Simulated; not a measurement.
# Ta2C: rattled cells, part 2 of 2

This session takes Ta2C and sets out to see what random moves of the atoms cost.

DFT PBEsol, scalar-relativistic, plane waves, PAW. Earlier steps stand in the parts before.

## Step 5: rms move = 0.244 Å

File input.yaml:

```yaml
crystal:
  lattice:
    - [-3.0953007044, 0.0, 4.9210802796]
    - [-3.0953007044, 0.0, -4.9210802796]
    - [3.0953007044, -5.3612180848, 0.0]
  atoms:
    - { symbol: Ta, position: [0.4547364089, 0.1963083312, 0.1596184663] }
    - { symbol: Ta, position: [0.4380510646, 0.2012761568, 0.7100829768] }
    - { symbol: Ta, position: [0.9333735626, 0.687564833, 0.1175831404] }
    - { symbol: Ta, position: [0.9810586191, 0.7325575797, 0.6542221877] }
    - { symbol: Ta, position: [0.5322859616, 0.8023755492, 0.364616006] }
    - { symbol: Ta, position: [0.5305816505, 0.7917456311, 0.8218755997] }
    - { symbol: Ta, position: [0.0050523513, 0.2522712537, 0.2642471632] }
    - { symbol: Ta, position: [0.0501618438, 0.3140067928, 0.8355975662] }
    - { symbol: C, position: [0.4782098967, 0.5163238512, 0.0241822359] }
    - { symbol: C, position: [0.4841807416, 0.4759786941, 0.5140567355] }
    - { symbol: C, position: [1.076131315, 1.0155339251, 0.0063941521] }
    - { symbol: C, position: [1.0361765843, 1.0140574022, 0.5275237704] }
basis:
  ecutwfc: 420
kpoints:
  mp_grid: { grid: [10, 10, 10] }
hamiltonian:
  xc: pbesol
scf:
  occupations: { method: gaussian, width: 0.15 }
output:
  forces: true
  stress: true
  eigenvalues: true
  write_density: true
  write_potential: true
  elf: true
  volumetric_format: npy
```

Started as:

```bash
> dft run input.yaml --threads 2 --pin off --max-ram 5120MiB --backend cpu --events-out ev --progress --plain --runs-dir out
```

Output, shortened:

```text
Warning: RAYON_NUM_THREADS=2 ignored (pool sized by the plan → 2); use --threads N
[...]
Pseudopotentials: kind: paw
Pseudopotential: Ta, paw, valence charge 13, recommended cutoff 420 eV (normal), Ta.paw
Pseudopotential: C, paw, valence charge 4, recommended cutoff 420 eV (normal), C.paw
Functional definition: PBEsol
[...]
Crystal: 12 atoms, lattice volume = 163.327 Å³
Basis set: ecut = 420 eV, 3195 PW (Γ), exchange–correlation on 80×80×90 points (8 copies of the dense FFT grid, shifted against one another)
Bands: 72, of which v1, the nominal top of the filled ones, is band 60 counted from 1 (59 counted from 0)
Symmetry: 1 space group operations
Space group: P1 (ITA 1), of the structure as read, at distance tolerance 5.5e-5 Å
k-points: 504 of 1000 (time reversal used)
[...]
SCF converged after 7 iterations
Free energy (F): -79440.308923 eV
[...]
E sigma→0 (E₀):  -79440.287439 eV
Entropy (-TS):   -0.042968 eV (-3.581 meV/atom)
Fermi energy:    18.542628 eV
[...]
--- Forces (eV/Å), atoms counted from 1 ---
  atom   1  Ta    -4.73441376    -6.09563447     2.82662640
  atom   2  Ta    -6.84215139     2.32596330     1.78663576
  atom   3  Ta     0.43328148    -3.63720518     0.19227849
  atom   4  Ta     5.85323975     0.34425663     2.17623291
  atom   5  Ta    -0.80724687     1.19875283     1.75716813
  atom   6  Ta     1.10632211    -0.60068074     1.46784433
  atom   7  Ta    -0.02216514    -5.95304128    -0.48895218
  atom   8  Ta     1.16957135     1.00200336    -0.77692632
[...]
--- Stress (GPa, compression-positive) ---
       19.218921       4.593041      -4.148984
        4.593041       9.109138      -1.277571
       -4.148984      -1.277571      10.535640
  P = ⅓ Tr σ = 12.9546 GPa (129.546 kbar)
--- Band table (eV; the first three rows and the last of 504) ---
[...]
```

It took 89 s on 2 threads of AMD EPYC 9R45 (Zen 5), shared host; peak memory 3.5 GiB.

Density in a lattice plane of the grid's cell (edges 5.81 and 6.19 Å, at 0.455 of the third edge), which holds Ta and C.

Ten even steps from ' ' (0.17 e/Å³) to '@' (4.48 e/Å³):
```
                ..::----::..      ..        
                ..........    ..--====::    
      ..::----::..          ..++%%%%##==..  
    ..==##%%%%++::        ..--%%@@@@%%==..  
  ..--%%@@@@@@**::        ..==%%@@@@**::    
  ..++@@%%%%@@**..        ..::++**==::      
  ..++%%@@@@**--..    ..............        
    ::==++==::......::::....                
                ..::----::..                
              ..::------::..                
              ..::----::....  ..::----::    
                ..::....    ..--**%%##==..  
                            ::**@@@@%%++..  
        ::::::..            --##@@@@##--..  
    ..==##%%##--..          ::++****--..    
  ..++@@@@@@@@++..          ....::..        
  ::##@@%%@@@@==..    ........              
  ::**@@@@@@**::  ....::::::..              
  ..--++**==::....::------::..              
    ......      ..::------::..              
```
Columns run along the first of these edges and rows up along the second, over one cell in 22 and 20 even steps from the bottom left corner. Atoms in the plane (fractional): Ta at (0.20, 0.16), Ta at (0.20, 0.71), C at (0.52, 0.02).

ELF in the same plane.

Ten even steps from '0' (0.08) to '9' (0.79):
```
4433223689768962122113
5753211258998523677522
5532455323664137878732
4237888731231168658732
3268426841121279888523
2387216831442258875234
2388778525897323322365
2258874369999742123675
3122212698548975333444
4321125995028973122222
4553237996579732466422
4663225899997326888742
5641012368873158767842
5422565323431168878733
4248988621121148886324
2388437831354223431134
1585028723799752101343
1587678427988996323453
1378874368624897322342
2223312598303895200123
```
Columns run along the first of these edges and rows up along the second, over one cell in 22 and 20 even steps from the bottom left corner. Atoms in the plane (fractional): Ta at (0.20, 0.16), Ta at (0.20, 0.71), C at (0.52, 0.02).

Both are smooth fields of the valence electrons: close to the nuclei they are not physical.

The highest ELF values outside the cores: 0.82 beside C, off the lines to its neighbours, 0.7 Å from C; 0.81 in the shell around C, 0.7 Å from C; 0.73 between the atoms, 1.7 Å from Ta.

## Step 6: rms move = 0.232 Å

File input.yaml:

```yaml
crystal:
  lattice:
    - [-2.9223959769, 0.0885511053, 4.9006456533]
    - [-2.9863019154, 0.2844375403, -4.9408417252]
    - [3.2773665886, -5.2372168152, 0.1268012229]
  atoms:
    - { symbol: Ta, position: [0.4786789769, 0.2030065105, 0.1760967063] }
    - { symbol: Ta, position: [0.4817516554, 0.2365664224, 0.7176395154] }
    - { symbol: Ta, position: [0.935686667, 0.6915899495, 0.1864866976] }
    - { symbol: Ta, position: [0.8970597328, 0.6582500287, 0.5876113214] }
    - { symbol: Ta, position: [0.5376525072, 0.7765113542, 0.2996608978] }
    - { symbol: Ta, position: [0.5525671618, 0.8066865495, 0.8326732721] }
    - { symbol: Ta, position: [0.0228957505, 0.2867993166, 0.333595395] }
    - { symbol: Ta, position: [0.0941964037, 0.3259262744, 0.8675681825] }
    - { symbol: C, position: [0.5081976761, 0.5391144456, 0.0203979226] }
    - { symbol: C, position: [0.4984028784, 0.50987784, 0.4548223505] }
    - { symbol: C, position: [1.00482882, 0.9948901969, 0.0048965359] }
    - { symbol: C, position: [0.98808177, 0.9707811121, 0.5185512028] }
basis:
  ecutwfc: 420
kpoints:
  mp_grid: { grid: [10, 10, 10] }
hamiltonian:
  xc: pbesol
scf:
  occupations: { method: gaussian, width: 0.15 }
output:
  forces: true
  stress: true
  eigenvalues: true
```

Started as:

```bash
> dft run input.yaml --threads 2 --pin off --max-ram 5120MiB --backend cpu --events-out ev --progress --plain --runs-dir out
```

Output, shortened:

```text
Warning: RAYON_NUM_THREADS=2 ignored (pool sized by the plan → 2); use --threads N
[...]
Pseudopotentials: kind: paw
Pseudopotential: Ta, paw, valence charge 13, recommended cutoff 420 eV (normal), Ta.paw
Pseudopotential: C, paw, valence charge 4, recommended cutoff 420 eV (normal), C.paw
Functional definition: PBEsol
[...]
Crystal: 12 atoms, lattice volume = 146.192 Å³
Basis set: ecut = 420 eV, 2845 PW (Γ), exchange–correlation on 80×80×90 points (8 copies of the dense FFT grid, shifted against one another)
Bands: 72, of which v1, the nominal top of the filled ones, is band 60 counted from 1 (59 counted from 0)
Symmetry: 1 space group operations
Space group: P1 (ITA 1), of the structure as read, at distance tolerance 5.3e-5 Å
k-points: 504 of 1000 (time reversal used)
[...]
SCF converged after 8 iterations
Free energy (F): -79431.957930 eV
[...]
E sigma→0 (E₀):  -79431.927985 eV
Entropy (-TS):   -0.059891 eV (-4.991 meV/atom)
Fermi energy:    20.956265 eV
[...]
--- Forces (eV/Å), atoms counted from 1 ---
  atom   1  Ta     6.59207121     7.81069908     0.90042789
  atom   2  Ta     0.29165369     5.77837641     2.57219914
  atom   3  Ta    -7.43174552     2.35932565     3.87972820
  atom   4  Ta    -2.31750539   -15.84481733     6.88644329
  atom   5  Ta    -0.36514178   -13.53500827   -10.61910349
  atom   6  Ta    -0.09309122     2.07335750    -0.91229818
  atom   7  Ta    -1.91268342    -1.05107007     2.43951988
  atom   8  Ta     8.42435575     7.05044321    -5.10357517
[...]
--- Stress (GPa, compression-positive) ---
       66.429337      30.125664     -18.799266
       30.125664      90.845854      11.973628
      -18.799266      11.973628      52.700129
  P = ⅓ Tr σ = 69.9918 GPa (699.918 kbar)
--- Band table (eV; the first three rows and the last of 504) ---
[...]
```

Wall time 68 s (2 threads of AMD EPYC 9R45 (Zen 5), shared host); peak memory 3.2 GiB.

## Step 7: Point rms move = 0.354 Å

File input.yaml:

```yaml
crystal:
  lattice:
    - [-3.2737496399, -0.1129441459, 5.2221135223]
    - [-3.1128307926, 0.1408654129, -5.1208974899]
    - [3.2174707428, -5.4790657611, 0.0876470334]
  atoms:
    - { symbol: Ta, position: [0.4577238113, 0.2221657696, 0.1202969597] }
    - { symbol: Ta, position: [0.5073679024, 0.2796925993, 0.663250983] }
    - { symbol: Ta, position: [0.9308910761, 0.6798967647, 0.1641389191] }
    - { symbol: Ta, position: [0.9428580142, 0.723819263, 0.6542589995] }
    - { symbol: Ta, position: [0.5017696772, 0.7331565601, 0.29657011] }
    - { symbol: Ta, position: [0.5426451109, 0.8167494586, 0.8445247274] }
    - { symbol: Ta, position: [0.0613333343, 0.3932966815, 0.3743696551] }
    - { symbol: Ta, position: [0.0824311082, 0.3132197126, 0.8146882222] }
    - { symbol: C, position: [0.4953297797, 0.5454489733, 0.0600654887] }
    - { symbol: C, position: [0.4887738823, 0.4136125385, 0.5364043208] }
    - { symbol: C, position: [0.9854095765, 0.9316582243, -0.0186846287] }
    - { symbol: C, position: [1.003466727, 0.9472834544, 0.4901162431] }
basis:
  ecutwfc: 420
kpoints:
  mp_grid: { grid: [10, 10, 10] }
hamiltonian:
  xc: pbesol
scf:
  occupations: { method: gaussian, width: 0.15 }
output:
  forces: true
  stress: true
  eigenvalues: true
```

Started as:

```bash
> dft run input.yaml --threads 2 --pin off --max-ram 5120MiB --backend cpu --events-out ev --progress --plain --runs-dir out
```

Output, shortened:

```text
Warning: RAYON_NUM_THREADS=2 ignored (pool sized by the plan → 2); use --threads N
[...]
Pseudopotentials: kind: paw
Pseudopotential: Ta, paw, valence charge 13, recommended cutoff 420 eV (normal), Ta.paw
Pseudopotential: C, paw, valence charge 4, recommended cutoff 420 eV (normal), C.paw
Functional definition: PBEsol
[...]
Crystal: 12 atoms, lattice volume = 180.342 Å³
Basis set: ecut = 420 eV, 3529 PW (Γ), exchange–correlation on 90×90×90 points (8 copies of the dense FFT grid, shifted against one another)
Bands: 72, of which v1, the nominal top of the filled ones, is band 60 counted from 1 (59 counted from 0)
Symmetry: 1 space group operations
Space group: P1 (ITA 1), of the structure as read, at distance tolerance 5.6e-5 Å
k-points: 504 of 1000 (time reversal used)
[...]
SCF converged after 8 iterations
Free energy (F): -79419.299941 eV
[...]
E sigma→0 (E₀):  -79419.265165 eV
Entropy (-TS):   -0.069553 eV (-5.796 meV/atom)
Fermi energy:    16.540766 eV
[...]
--- Forces (eV/Å), atoms counted from 1 ---
  atom   1  Ta     4.67555591    -1.85012337     2.15118893
  atom   2  Ta    38.28670496   -31.20048619    36.26168287
  atom   3  Ta    -2.44806056     1.00892763    -0.56917207
  atom   4  Ta     2.00235255    -0.13711402     3.31328873
  atom   5  Ta    -0.20824951   -19.19712860   -13.23318689
  atom   6  Ta    -0.47080242    -0.25208567     0.76635235
  atom   7  Ta     2.21099660     1.36859797     4.25502328
  atom   8  Ta     2.77532058     0.78600679    -0.44810679
[...]
--- Stress (GPa, compression-positive) ---
       20.075374     -27.883052      28.295448
      -27.883053      37.257302      -6.190121
       28.295448      -6.190121      25.724572
  P = ⅓ Tr σ = 27.6857 GPa (276.857 kbar)
--- Band table (eV; the first three rows and the last of 504) ---
[...]
```

Wall time 78 s (2 threads of AMD EPYC 9R45 (Zen 5), shared host); peak memory 3.8 GiB.

## Step 8: All points together

Collected from the runs (energy zero: the undisturbed cell):

```csv
rms move (Å),ΔE (meV/atom),largest force (eV/Å),shortest distance (Å),pressure (GPa)
0.000,0.0,0.00,2.18,0.0
0.067,50.1,2.33,2.08,1.0
0.232,1229.7,17.43,1.72,70.0
0.244,533.8,9.57,1.79,13.0
0.354,2284.5,61.44,1.31,27.7
```

## Step 9: What came out

What follows sums up all 2 parts.

| quantity | value |
| --- | --- |
| costliest cell | 2284.5 meV/atom at an rms move of 0.354 Å |

**Reading.** The cost runs from 50.1 to 2284.5 meV/atom. Energy over the square of the rms move lies between 9.0 and 22.9 eV/Å² per atom; a harmonic solid under isotropic random moves would keep it roughly constant, while strain and close contacts change it. The runs treat Ta without spin-orbit coupling. Where forces pass 15 eV/Å atoms stand far too close, the PAW spheres overlap strongly and those numbers are rough.
